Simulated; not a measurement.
# GeH8N2Si2: single points with varied inputs, part 2 of 2

Gaussian basis; the settings change from run to run.

### Step 7. RPBE/aug-cc-pVTZ

Options: unrestricted orbitals, D3(BJ) dispersion, the search for lower states set to full.

in.yaml

```yaml
crystal:
  periodic: [false, false, false]
  atoms:
    - {symbol: N, position_ang: [-1.031996, 1.808633, -1.468659]}
    - {symbol: Ge, position_ang: [-0.264458, 1.906517, 0.182464]}
    - {symbol: N, position_ang: [0.166217, 0.090760, 0.413352]}
    - {symbol: Si, position_ang: [0.855324, -0.370515, 1.937446]}
    - {symbol: Si, position_ang: [-0.021224, -1.125227, -0.805411]}
    - {symbol: H, position_ang: [-1.367425, 2.653996, -1.902623]}
    - {symbol: H, position_ang: [-1.253494, 0.993276, -2.020158]}
    - {symbol: H, position_ang: [-0.009368, -1.344068, 2.658266]}
    - {symbol: H, position_ang: [0.996443, 0.856888, 2.766355]}
    - {symbol: H, position_ang: [2.193965, -0.998278, 1.763601]}
    - {symbol: H, position_ang: [-1.416493, -1.161891, -1.327945]}
    - {symbol: H, position_ang: [0.293024, -2.455330, -0.216315]}
    - {symbol: H, position_ang: [0.879987, -0.889561, -1.965673]}
basis:
  gaussian: {orbitals: aug-cc-pVTZ}
magnetization: {spin_polarized: true, initial_magnetization: 0}
hamiltonian: {xc: {name: RPBE}, dispersion: d3bj}
scf: {lower_state_search: full}
output: {forces: true}
```

Started as:

```
$ dft run in.yaml --threads 4 --pin off --events-out ev --progress --plain --max-ram 11315MiB
```

The log of the run, shortened:

```text
Functional definition: RPBE
  name "RPBE"
  cite "Hammer, Hansen & Nørskov, Phys. Rev. B 59, 7413 (1999) doi:10.1103/PhysRevB.59.7413"
  cite "Perdew, Burke & Ernzerhof, Phys. Rev. Lett. 77, 3865 (1996) doi:10.1103/PhysRevLett.77.3865"
[...]
2025 factors; their error is unknown
[...]
mean field -75384.08096611 eV, -2770.3138783393 hartree, gradient 1.7e-5 eV, S^2 0.000000; 1 other end points of the search recorded, 0 dependent functions left out
[...]
reference -75384.08105298 eV, -2770.3138815317 hartree; 41, 41 occupied and 394, 394 virtual orbitals, 2025 factors
Total energy: -75386.31010521 eV, -2770.3957976902 hartree
Atom 0 at    -1.031996     1.808633    -1.468659 Å, force    -0.060726    -0.053207    -0.217583 eV/Å
Atom 1 at    -0.264458     1.906517     0.182464 Å, force     0.189610     0.297917     0.510289 eV/Å
[...]
Atom 3 at     0.855324    -0.370515     1.937446 Å, force     0.061071    -0.081456     0.097455 eV/Å
Atom 4 at    -0.021224    -1.125227    -0.805411 Å, force    -0.004710    -0.086505    -0.042568 eV/Å
Atom 5 at    -1.367425     2.653996    -1.902623 Å, force    -0.116727     0.286712    -0.145122 eV/Å
Atom 6 at    -1.253494     0.993276    -2.020158 Å, force    -0.052739    -0.292592    -0.163470 eV/Å
Atom 7 at    -0.009368    -1.344068     2.658266 Å, force    -0.127243    -0.146394     0.101890 eV/Å
Atom 8 at     0.996443     0.856888     2.766355 Å, force     0.011338     0.178907     0.098589 eV/Å
Atom 9 at     2.193965    -0.998278     1.763601 Å, force     0.193304    -0.093931    -0.029353 eV/Å
Atom 10 at    -1.416493    -1.161891    -1.327945 Å, force    -0.197732    -0.001500    -0.072854 eV/Å
Atom 11 at     0.293024    -2.455330    -0.216315 Å, force     0.042927    -0.178199     0.083591 eV/Å
Atom 12 at     0.879987    -0.889561    -1.965673 Å, force     0.128531     0.040769    -0.167455 eV/Å
Dipole moment:    -0.157803     0.113423    -0.251583 e Å
```

It took 19 s on 4 threads of Intel Xeon Platinum 8488C, shared host; peak memory 1.8 GiB.

Largest force 0.621 eV/Å, dipole 1.53 D, ⟨S²⟩ 0.000.

### Step 8. B2PLYP/def2-TZVPP

Options: density fitting with def2-universal-jkfit, a grid of angular degree 23, the search for lower states set to full.

in.yaml, as its differences from that of step 7:

```diff
@@ -17,5 +17,4 @@
 basis:
-  gaussian: {orbitals: aug-cc-pVTZ}
-magnetization: {spin_polarized: true, initial_magnetization: 0}
-hamiltonian: {xc: {name: RPBE}, dispersion: d3bj}
+  gaussian: {orbitals: def2-TZVPP, fitting: {mean_field: def2-universal-jkfit}, final_grid: {core_spheres: 8, valence_spheres: 7, degree: 23}}
+hamiltonian: {xc: {name: B2PLYP}}
 scf: {lower_state_search: full}
```

Same command.

The log of the run, shortened:

```text
Functional definition: B2PLYP
  name "B2PLYP"
  cite "Grimme, J. Chem. Phys. 124, 034108 (2006) doi:10.1063/1.2148954"
  cite "Becke, Phys. Rev. A 38, 3098 (1988) doi:10.1103/PhysRevA.38.3098"
  cite "Lee, Yang & Parr, Phys. Rev. B 37, 785 (1988) doi:10.1103/PhysRevB.37.785"
[...]
820 factors; integrals over basis functions are off by at most 1.1e0 eV
[...]
mean field -75360.35138589 eV, -2769.4418323508 hartree, gradient 2.7e-6 eV, S^2 0.000000; 0 other end points of the search recorded, 0 dependent functions left out
21 core orbitals not correlated: weight in the atoms' cores, before any rotation towards them, 1.000 or more for the frozen orbitals, at most 0.000 for the correlated occupied ones
reference -75360.35159608 eV, -2769.4418400749 hartree; 20, 20 occupied and 265, 265 virtual orbitals, 820 factors
second order -30.51135250 eV of doubles, -0.00000000 eV of singles
[...]
Atom 3 at     0.855324    -0.370515     1.937446 Å, force     0.129803    -0.044782     0.311564 eV/Å
Atom 4 at    -0.021224    -1.125227    -0.805411 Å, force    -0.048194    -0.234211    -0.249120 eV/Å
Atom 5 at    -1.367425     2.653996    -1.902623 Å, force     0.000942    -0.018807    -0.001401 eV/Å
Atom 6 at    -1.253494     0.993276    -2.020158 Å, force    -0.008129     0.052628     0.005790 eV/Å
Atom 7 at    -0.009368    -1.344068     2.658266 Å, force     0.100110     0.099761    -0.070927 eV/Å
Atom 8 at     0.996443     0.856888     2.766355 Å, force    -0.007434    -0.148251    -0.079810 eV/Å
Atom 9 at     2.193965    -0.998278     1.763601 Å, force    -0.142899     0.062690     0.026589 eV/Å
Atom 10 at    -1.416493    -1.161891    -1.327945 Å, force     0.155177     0.002146     0.051618 eV/Å
Atom 11 at     0.293024    -2.455330    -0.216315 Å, force    -0.033569     0.142554    -0.068080 eV/Å
Atom 12 at     0.879987    -0.889561    -1.965673 Å, force    -0.096884    -0.035395     0.120768 eV/Å
Dipole moment:    -0.162912     0.132706    -0.252307 e Å
```

It took 9.5 s on 4 threads of Intel Xeon Platinum 8488C, shared host; peak memory 0.85 GiB.

Largest force 0.345 eV/Å, dipole 1.58 D.

### Step 9. revPBE0/cc-pVTZ

Options: atoms shaken by 0.15 Å, D4 dispersion, high accuracy.

in.yaml

```yaml
crystal:
  periodic: [false, false, false]
  atoms:
    - {symbol: N, position_ang: [-1.045387, 2.007925, -1.332757]}
    - {symbol: Ge, position_ang: [-0.586991, 2.021538, 0.051649]}
    - {symbol: N, position_ang: [0.323822, 0.284655, 0.500404]}
    - {symbol: Si, position_ang: [0.503891, -0.649732, 1.931548]}
    - {symbol: Si, position_ang: [0.307323, -1.073359, -0.624208]}
    - {symbol: H, position_ang: [-1.227983, 2.867988, -1.545893]}
    - {symbol: H, position_ang: [-1.110005, 1.091393, -2.195668]}
    - {symbol: H, position_ang: [-0.148657, -1.232009, 2.533470]}
    - {symbol: H, position_ang: [1.070876, 0.999965, 2.998841]}
    - {symbol: H, position_ang: [2.469390, -1.129096, 1.793148]}
    - {symbol: H, position_ang: [-1.395572, -1.276563, -1.318932]}
    - {symbol: H, position_ang: [0.290236, -2.535429, -0.199249]}
    - {symbol: H, position_ang: [0.952991, -1.086776, -2.183745]}
basis:
  gaussian: {orbitals: cc-pVTZ}
hamiltonian: {xc: {name: revPBE0}, dispersion: d4}
accuracy: high
```

The command is unchanged.

The log of the run, shortened:

```text
Functional definition: revPBE0
  name "revPBE0"
  cite "Zhang & Yang, Phys. Rev. Lett. 80, 890 (1998) doi:10.1103/PhysRevLett.80.890"
  cite "Adamo & Barone, J. Chem. Phys. 110, 6158 (1999) doi:10.1063/1.478522"
  cite "Perdew, Burke & Ernzerhof, Phys. Rev. Lett. 77, 3865 (1996) doi:10.1103/PhysRevLett.77.3865"
[...]
5077 factors; integrals over basis functions are off by at most 2.1e-8 eV
[...]
mean field -75367.25687804 eV, -2769.6956045066 hartree, gradient 3.0e-8 eV, S^2 0.000000; 0 other end points of the search recorded, 0 dependent functions left out
reference -75367.25688241 eV, -2769.6956046672 hartree; 41, 41 occupied and 242, 242 virtual orbitals, 5077 factors
Total energy: -75368.30740110 eV, -2769.7342105168 hartree
```

It took 17 s on 4 threads of Intel Xeon Platinum 8488C, shared host; peak memory 2.7 GiB.

### Step 10. wB97X-V/def2-SVP

Options: a grid of angular degree 23, the search for lower states set to off.

in.yaml

```yaml
crystal:
  periodic: [false, false, false]
  atoms:
    - {symbol: N, position_ang: [-1.031996, 1.808633, -1.468659]}
    - {symbol: Ge, position_ang: [-0.264458, 1.906517, 0.182464]}
    - {symbol: N, position_ang: [0.166217, 0.090760, 0.413352]}
    - {symbol: Si, position_ang: [0.855324, -0.370515, 1.937446]}
    - {symbol: Si, position_ang: [-0.021224, -1.125227, -0.805411]}
    - {symbol: H, position_ang: [-1.367425, 2.653996, -1.902623]}
    - {symbol: H, position_ang: [-1.253494, 0.993276, -2.020158]}
    - {symbol: H, position_ang: [-0.009368, -1.344068, 2.658266]}
    - {symbol: H, position_ang: [0.996443, 0.856888, 2.766355]}
    - {symbol: H, position_ang: [2.193965, -0.998278, 1.763601]}
    - {symbol: H, position_ang: [-1.416493, -1.161891, -1.327945]}
    - {symbol: H, position_ang: [0.293024, -2.455330, -0.216315]}
    - {symbol: H, position_ang: [0.879987, -0.889561, -1.965673]}
basis:
  gaussian: {orbitals: def2-SVP, final_grid: {core_spheres: 8, valence_spheres: 7, degree: 23}}
hamiltonian: {xc: {name: wB97X-V}}
scf: {lower_state_search: off}
output: {forces: true}
```

Launched as before.

The log of the run, shortened:

```text
Functional definition: wB97X-V
  name "wB97X-V"
  cite "Mardirossian & Head-Gordon, Phys. Chem. Chem. Phys. 16, 9904 (2014) doi:10.1039/C3CP54374A"
  cite "Becke, J. Chem. Phys. 107, 8554 (1997) doi:10.1063/1.475007"
  cite "Vydrov & Van Voorhis, J. Chem. Phys. 133, 244103 (2010) doi:10.1063/1.3521275"
[...]
      + integral(e_c_pw_opposite_spin*poly(b97_u_opposite, cos0, cos1)) + vv10(b, c)
[...]
1341 factors; integrals over basis functions are off by at most 1.1e-3 eV
437 factors; integrals over basis functions are off by at most 7.2e-6 eV
[...]
mean field -75362.42268641 eV, -2769.5179512408 hartree, gradient 3.0e-6 eV, S^2 0.000000; 0 other end points of the search recorded, 0 dependent functions left out
[...]
reference -75362.42268469 eV, -2769.5179511777 hartree; 41, 41 occupied and 95, 95 virtual orbitals, 1341 factors
Total energy: -75362.42268469 eV, -2769.5179511777 hartree
[...]
Atom 5 at    -1.367425     2.653996    -1.902623 Å, force    -0.135330     0.325034    -0.181654 eV/Å
Atom 6 at    -1.253494     0.993276    -2.020158 Å, force    -0.092706    -0.273957    -0.231108 eV/Å
Atom 7 at    -0.009368    -1.344068     2.658266 Å, force    -0.059349    -0.088479     0.077056 eV/Å
Atom 8 at     0.996443     0.856888     2.766355 Å, force     0.024075     0.074407     0.084486 eV/Å
Atom 9 at     2.193965    -0.998278     1.763601 Å, force     0.117733    -0.056243     0.002935 eV/Å
Atom 10 at    -1.416493    -1.161891    -1.327945 Å, force    -0.104475    -0.019840    -0.047142 eV/Å
Atom 11 at     0.293024    -2.455330    -0.216315 Å, force     0.030110    -0.104950     0.045492 eV/Å
Atom 12 at     0.879987    -0.889561    -1.965673 Å, force     0.074188     0.003908    -0.115761 eV/Å
Dipole moment:    -0.179529     0.119743    -0.298706 e Å
Checks for a lower state left out: stability, starts, cluster_reference, orbital_swaps, neighbouring_geometries, increment
```

Run time: 2.4 s. Hardware: 4 threads of Intel Xeon Platinum 8488C, shared host.

Largest force 0.569 eV/Å, dipole 1.77 D.

### Step 11. All runs side by side

```tsv
level	charge	multiplicity	geometry	functions	energy (eV)	time
PBE/STO-3G	0	1	relaxed	54	-74488.043	3.4 s
LC-wPBE/def2-SVP	0	1	relaxed	136	-75356.551	1.5 s
r2SCAN50/x2c-TZVPPall	0	1	relaxed	306	-76008.871	8.5 s
PBE0-DH/def2-mTZVPP	0	1	shaken	178	-75364.947	4.7 s
B97M-V/aug-cc-pVTZ	0	1	shaken	435	-75371.605	22 s
RPBE/aug-cc-pVTZ	0	1	relaxed	435	-75386.310	19 s
B2PLYP/def2-TZVPP	0	1	relaxed	306	-75368.590	9.5 s
revPBE0/cc-pVTZ	0	1	shaken	283	-75368.307	17 s
wB97X-V/def2-SVP	0	1	relaxed	136	-75362.423	2.4 s
```

### Step 12. Outcome

This closing draws on all 2 parts.

```
                                         quantity                     value
                                             runs                         9
                                         quickest   LC-wPBE/def2-SVP, 1.5 s
                                          slowest  B97M-V/aug-cc-pVTZ, 22 s
spread of total energies, same state and geometry                 1520.8 eV
                  dipole, same state and geometry            1.53 to 1.78 D
```

In words: B97M-V/aug-cc-pVTZ took 15 times as long as LC-wPBE/def2-SVP. The jobs differ in tasks and options as well as level. Total energies at one charge and spin differ by 1521 eV between levels, so only differences within one level mean anything. Some of these runs are scalar-relativistic and others not, which shifts the totals of all-electron atoms past neon by several eV an atom and more; core potentials, where a basis has them, take the core out of the total altogether. At the PBE0-D4/def2-TZVP geometry and in the same state, the sound runs without point charges leave forces up to 6.05 eV/Å (PBE/STO-3G), against 9.8 eV/Å where the atoms were moved. At that geometry and state the dipole changes by 16 % between the lowest and highest value.
